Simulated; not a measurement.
# C3H4OZn: a spread of methods and bases, part 2 of 2

Gaussian basis; the settings change from run to run.

## (6) B2GP-PLYP/pcseg-2

Set apart from the defaults: charge +1, multiplicity 2, atoms shaken by 0.15 Å, finite nuclei, relativity set to scalar, high accuracy.

The input, in.yaml:

```yaml
crystal:
  periodic: [false, false, false]
  atoms:
    - {symbol: C, position_ang: [-1.431996, 2.045363, 2.202127]}
    - {symbol: C, position_ang: [-0.763110, 1.700066, 1.433096]}
    - {symbol: O, position_ang: [0.170364, 1.399062, 0.692798]}
    - {symbol: Zn, position_ang: [0.467370, -0.070486, -0.458264]}
    - {symbol: C, position_ang: [0.574537, -1.705807, -1.572980]}
    - {symbol: H, position_ang: [-2.350053, 2.345666, 2.491337]}
    - {symbol: H, position_ang: [0.006417, -2.277837, -1.138572]}
    - {symbol: H, position_ang: [1.480976, -1.304025, -2.198118]}
    - {symbol: H, position_ang: [1.546978, -2.355494, -0.919956]}
basis:
  gaussian: {orbitals: pcseg-2, nuclear_model: gaussian}
total_charge: 1
magnetization: {spin_polarized: true, initial_magnetization: 1}
hamiltonian: {xc: {name: B2GP-PLYP}, pseudopotentials: {relativity: scalar}}
accuracy: high
```

The run is started by

```console
$ dft run in.yaml --threads 2 --pin off --events-out ev --progress --plain --max-ram 22528MiB --backend cpu
```

The log of the run, cut to the lines that bear on the results:

```text
Functional definition: B2GP-PLYP
  name "B2GP-PLYP"
  cite "Karton, Tarnopolsky, Lamère, Schatz & Martin, J. Phys. Chem. A 112, 12868 (2008) doi:10.1021/jp801805p"
  cite "Becke, Phys. Rev. A 38, 3098 (1988) doi:10.1103/PhysRevA.38.3098"
  cite "Lee, Yang & Parr, Phys. Rev. B 37, 785 (1988) doi:10.1103/PhysRevB.37.785"
[...]
4076 factors; integrals over basis functions are off by at most 8.9e-8 eV
[...]
mean field -53964.01742563 eV, -1983.1410622673 hartree, gradient 2.3e-8 eV, S^2 0.772167; 4 other end points of the search recorded, 0 dependent functions left out
9 core orbitals not correlated: weight in the atoms' cores, before any rotation towards them, 1.000 or more for the frozen orbitals, at most 0.000 for the correlated occupied ones
reference -53964.01744726 eV, -1983.1410630621 hartree; 21, 20 occupied and 202, 203 virtual orbitals, 4076 factors
second order -42.13462553 eV of doubles, -0.00000000 eV of singles
Total energy: -53979.18591245 eV, -1983.6984938763 hartree
Relativity: scalar
```

Run time: 85 s. Hardware: 2 threads of AMD EPYC 7R13, shared host; peak memory 1.8 GiB.

⟨S²⟩ 0.772.

## (7) wPBEh/cc-pVTZ-DK

This run has unrestricted orbitals, high accuracy.

The input, in.yaml:

```yaml
crystal:
  periodic: [false, false, false]
  atoms:
    - {symbol: C, position_ang: [-1.462470, 2.036764, 2.032410]}
    - {symbol: C, position_ang: [-0.560381, 1.792532, 1.271996]}
    - {symbol: O, position_ang: [0.405902, 1.553190, 0.468175]}
    - {symbol: Zn, position_ang: [0.549476, -0.032142, -0.405783]}
    - {symbol: C, position_ang: [0.793902, -1.665570, -1.375687]}
    - {symbol: H, position_ang: [-2.247564, 2.273624, 2.706386]}
    - {symbol: H, position_ang: [-0.146111, -2.217849, -1.417887]}
    - {symbol: H, position_ang: [1.122490, -1.453688, -2.394320]}
    - {symbol: H, position_ang: [1.544745, -2.286852, -0.885292]}
basis:
  gaussian: {orbitals: cc-pVTZ-DK}
magnetization: {spin_polarized: true, initial_magnetization: 0}
hamiltonian: {xc: {name: wPBEh}}
accuracy: high
```

Same command.

The log of the run, cut to the lines that bear on the results:

```text
Functional definition: wPBEh
  name "wPBEh"
  cite "Heyd, Scuseria & Ernzerhof, J. Chem. Phys. 118, 8207 (2003) doi:10.1063/1.1564060"
  cite "Krukau, Vydrov, Izmaylov & Scuseria, J. Chem. Phys. 125, 224106 (2006) doi:10.1063/1.2404663"
  cite "Heyd & Scuseria, J. Chem. Phys. 120, 7274 (2004) doi:10.1063/1.1668634"
  cite "Ernzerhof & Perdew, J. Chem. Phys. 109, 3313 (1998) doi:10.1063/1.476928"
  cite "Perdew, Burke & Ernzerhof, Phys. Rev. Lett. 77, 3865 (1996) doi:10.1103/PhysRevLett.77.3865"
  parent pbe
[...]
4148 factors; integrals over basis functions are off by at most 2.5e-8 eV
121 factors; integrals over basis functions are off by at most 8.1e-10 eV
[...]
mean field -54083.54872847 eV, -1987.5337566252 hartree, gradient 2.7e-8 eV, S^2 0.000000; 0 other end points of the search recorded, 0 dependent functions left out
reference -54083.54873325 eV, -1987.5337568008 hartree; 30, 30 occupied and 214, 214 virtual orbitals, 4148 factors
Total energy: -54083.54873325 eV, -1987.5337568008 hartree
Relativity: scalar
```

Wall time 34 s (2 threads of AMD EPYC 7R13, shared host); peak memory 2 GiB.

⟨S²⟩ 0.000.

## (8) SVWN5/def2-mTZVP

Options: the search for lower states set to light.

in.yaml: that of step 7 with these lines changed.

```diff
@@ -13,5 +13,5 @@
 basis:
-  gaussian: {orbitals: cc-pVTZ-DK}
-magnetization: {spin_polarized: true, initial_magnetization: 0}
-hamiltonian: {xc: {name: wPBEh}}
-accuracy: high
+  gaussian: {orbitals: def2-mTZVP}
+hamiltonian: {xc: {name: SVWN5}}
+scf: {lower_state_search: light}
+output: {forces: true}
```

The command is unchanged.

The log of the run, cut to the lines that bear on the results:

```text
Functional definition: SVWN5
  name "SVWN5"
  cite "Dirac, Proc. Camb. Phil. Soc. 26, 376 (1930) doi:10.1017/S0305004100016108"
  cite "Slater, Phys. Rev. 81, 385 (1951) doi:10.1103/PhysRev.81.385"
  cite "Vosko, Wilk & Nusair, Can. J. Phys. 58, 1200 (1980) doi:10.1139/p80-159"
[...]
1258 factors; their error is unknown
[...]
mean field -53520.60367602 eV, -1966.8459075258 hartree, gradient 4.7e-5 eV, S^2 0.000000; 0 other end points of the search recorded, 0 dependent functions left out
[...]
reference -53520.60371965 eV, -1966.8459091289 hartree; 30, 30 occupied and 96, 96 virtual orbitals, 1258 factors
Total energy: -53520.60371965 eV, -1966.8459091289 hartree
Atom 0 at    -1.462470     2.036764     2.032410 Å, force    -0.222281     0.092716     0.203780 eV/Å
Atom 1 at    -0.560381     1.792532     1.271996 Å, force     0.464106    -0.228130    -0.441926 eV/Å
Atom 2 at     0.405902     1.553190     0.468175 Å, force     0.108652    -0.330702    -0.238052 eV/Å
Atom 3 at     0.549476    -0.032142    -0.405783 Å, force     0.016198    -0.061168    -0.042806 eV/Å
Atom 4 at     0.793902    -1.665570    -1.375687 Å, force    -0.083743     0.598775     0.355019 eV/Å
Atom 5 at    -2.247564     2.273624     2.706386 Å, force    -0.305113     0.093809     0.262541 eV/Å
Atom 6 at    -0.146111    -2.217849    -1.417887 Å, force    -0.257334    -0.116844     0.007152 eV/Å
Atom 7 at     1.122490    -1.453688    -2.394320 Å, force     0.082504     0.089269    -0.256540 eV/Å
Atom 8 at     1.544745    -2.286852    -0.885292 Å, force     0.197011    -0.137726     0.150831 eV/Å
Dipole moment:     0.224655    -0.639398    -0.471552 e Å
```

Run time: 1.6 s. Hardware: 2 threads of AMD EPYC 7R13, shared host.

Largest force 0.701 eV/Å, dipole 3.97 D.

## (9) r2SCAN/x2c-TZVPPall

This run has unrestricted orbitals, D3(BJ) with three-body dispersion.

in.yaml: that of step 8 with these lines changed.

```diff
@@ -13,5 +13,5 @@
 basis:
-  gaussian: {orbitals: def2-mTZVP}
-hamiltonian: {xc: {name: SVWN5}}
-scf: {lower_state_search: light}
+  gaussian: {orbitals: x2c-TZVPPall}
+magnetization: {spin_polarized: true, initial_magnetization: 0}
+hamiltonian: {xc: {name: r2SCAN}, dispersion: d3bjatm}
 output: {forces: true}
```

The command is unchanged.

The log of the run, cut to the lines that bear on the results:

```text
Functional definition: r2SCAN
  name "r2SCAN"
  cite "Furness, Kaplan, Ning, Perdew & Sun, J. Phys. Chem. Lett. 11, 8208 (2020) doi:10.1021/acs.jpclett.0c02405"
  cite "Furness, Kaplan, Ning, Perdew & Sun, J. Phys. Chem. Lett. 11, 9248 (2020) doi:10.1021/acs.jpclett.0c03077"
  parent r2scan
[...]
1416 factors; their error is unknown
[...]
mean field -54091.96483120 eV, -1987.8430426959 hartree, gradient 7.3e-5 eV, S^2 0.000000; 0 other end points of the search recorded, 0 dependent functions left out
[...]
reference -54091.96484762 eV, -1987.8430432994 hartree; 30, 30 occupied and 214, 214 virtual orbitals, 1416 factors
Total energy: -54092.00693037 eV, -1987.8445898119 hartree
Relativity: scalar
Atom 0 at    -1.462470     2.036764     2.032410 Å, force    -0.287943     0.079145     0.243473 eV/Å
Atom 1 at    -0.560381     1.792532     1.271996 Å, force     0.057060    -0.106695    -0.092300 eV/Å
Atom 2 at     0.405902     1.553190     0.468175 Å, force     0.233715    -0.245480    -0.285925 eV/Å
Atom 3 at     0.549476    -0.032142    -0.405783 Å, force    -0.012818    -0.061420    -0.022424 eV/Å
Atom 4 at     0.793902    -1.665570    -1.375687 Å, force    -0.033309     0.237604     0.141858 eV/Å
Atom 5 at    -2.247564     2.273624     2.706386 Å, force     0.058201    -0.005730    -0.044310 eV/Å
Atom 6 at    -0.146111    -2.217849    -1.417887 Å, force     0.012809     0.039405     0.017765 eV/Å
Atom 7 at     1.122490    -1.453688    -2.394320 Å, force    -0.010266     0.024975     0.034034 eV/Å
Atom 8 at     1.544745    -2.286852    -0.885292 Å, force    -0.017449     0.038197     0.007829 eV/Å
Dipole moment:     0.242016    -0.627730    -0.477929 e Å
```

It took 12 s on 2 threads of AMD EPYC 7R13, shared host.

Largest force 0.443 eV/Å, dipole 3.96 D, ⟨S²⟩ 0.000.

## (10) B3LYP/def2-mTZVPP

This run has density fitting with def2-universal-jkfit.

in.yaml: that of step 9 with these lines changed.

```diff
@@ -13,5 +13,4 @@
 basis:
-  gaussian: {orbitals: x2c-TZVPPall}
-magnetization: {spin_polarized: true, initial_magnetization: 0}
-hamiltonian: {xc: {name: r2SCAN}, dispersion: d3bjatm}
+  gaussian: {orbitals: def2-mTZVPP, fitting: {mean_field: def2-universal-jkfit}}
+hamiltonian: {xc: {name: B3LYP}}
 output: {forces: true}
```

Launched as before.

The log of the run, cut to the lines that bear on the results:

```text
Functional definition: B3LYP
  name "B3LYP"
  cite "Stephens, Devlin, Chabalowski & Frisch, J. Phys. Chem. 98, 11623 (1994) doi:10.1021/j100096a001"
  cite "Becke, Phys. Rev. A 38, 3098 (1988) doi:10.1103/PhysRevA.38.3098"
  cite "Lee, Yang & Parr, Phys. Rev. B 37, 785 (1988) doi:10.1103/PhysRevB.37.785"
  cite "Vosko, Wilk & Nusair, Can. J. Phys. 58, 1200 (1980) doi:10.1139/p80-159"
[...]
638 factors; integrals over basis functions are off by at most 8.7e-1 eV
[...]
mean field -53644.61976917 eV, -1971.4034148876 hartree, gradient 5.7e-5 eV, S^2 0.000000; 0 other end points of the search recorded, 0 dependent functions left out
[...]
reference -53644.62004367 eV, -1971.4034249755 hartree; 30, 30 occupied and 104, 104 virtual orbitals, 638 factors
Total energy: -53644.62004367 eV, -1971.4034249755 hartree
Atom 0 at    -1.462470     2.036764     2.032410 Å, force    -0.118334     0.038802     0.103477 eV/Å
Atom 1 at    -0.560381     1.792532     1.271996 Å, force    -0.282686     0.115498     0.256963 eV/Å
Atom 2 at     0.405902     1.553190     0.468175 Å, force     0.280454     0.159962    -0.121836 eV/Å
Atom 3 at     0.549476    -0.032142    -0.405783 Å, force     0.026785    -0.028616    -0.032293 eV/Å
Atom 4 at     0.793902    -1.665570    -1.375687 Å, force     0.038443    -0.257604    -0.153418 eV/Å
Atom 5 at    -2.247564     2.273624     2.706386 Å, force     0.052958    -0.012328    -0.043844 eV/Å
Atom 6 at    -0.146111    -2.217849    -1.417887 Å, force     0.002203    -0.005618    -0.003583 eV/Å
Atom 7 at     1.122490    -1.453688    -2.394320 Å, force     0.000274    -0.005091    -0.001907 eV/Å
Atom 8 at     1.544745    -2.286852    -0.885292 Å, force    -0.000096    -0.005005    -0.003560 eV/Å
Dipole moment:     0.233011    -0.621587    -0.468776 e Å
```

Run time: 2.2 s. Hardware: 2 threads of AMD EPYC 7R13, shared host.

Largest force 0.399 eV/Å, dipole 3.90 D.

## (11) The runs in one table

| level | charge | multiplicity | geometry | functions | energy (eV) | time |
| --- | --- | --- | --- | --- | --- | --- |
| PBE/pcseg-2 | 0 | 1 | shaken | 232 | -53629.416 | 17 s |
| SVWN5/aug-cc-pVDZ | 0 | 1 | shaken | 187 | -53520.185 | 2.6 s |
| wPBEh/cc-pVTZ-DK | 0 | 1 | relaxed | 244 | -54083.306 | 8.1 s |
| r2SCAN50/x2c-TZVPPall | 0 | 3 | relaxed | 244 | -54082.798 | 55 s |
| B2GP-PLYP/pcseg-2 | 1 | 2 | shaken | 232 | -53979.186 | 85 s |
| wPBEh/cc-pVTZ-DK | 0 | 1 | relaxed | 244 | -54083.549 | 34 s |
| SVWN5/def2-mTZVP | 0 | 1 | relaxed | 126 | -53520.604 | 1.6 s |
| r2SCAN/x2c-TZVPPall | 0 | 1 | relaxed | 244 | -54092.007 | 12 s |
| B3LYP/def2-mTZVPP | 0 | 1 | relaxed | 134 | -53644.620 | 2.2 s |

## (12) What came out

What follows sums up all 2 parts.

```
                                         quantity                    value
                                             runs                        9
                                         quickest  SVWN5/def2-mTZVP, 1.6 s
                                          slowest  B2GP-PLYP/pcseg-2, 85 s
spread of total energies, same state and geometry                 571.4 eV
                  dipole, same state and geometry           3.85 to 3.97 D
```

B2GP-PLYP/pcseg-2 took 54 times as long as SVWN5/def2-mTZVP. The jobs differ in tasks and options as well as level. The totals spread over 571 eV; they can't be compared across methods or bases. Some of these runs are scalar-relativistic and others not, which shifts the totals of all-electron atoms past neon by eV; core potentials, where a basis has them, take the core out of the total altogether. At the PBE0-D4/def2-TZVP geometry and in the same state, runs without warnings or point charges leave forces up to 0.70 eV/Å (SVWN5/def2-mTZVP), against 10.9 eV/Å where the atoms were moved. At that geometry and state the dipole changes by 3 % between the lowest and highest value.
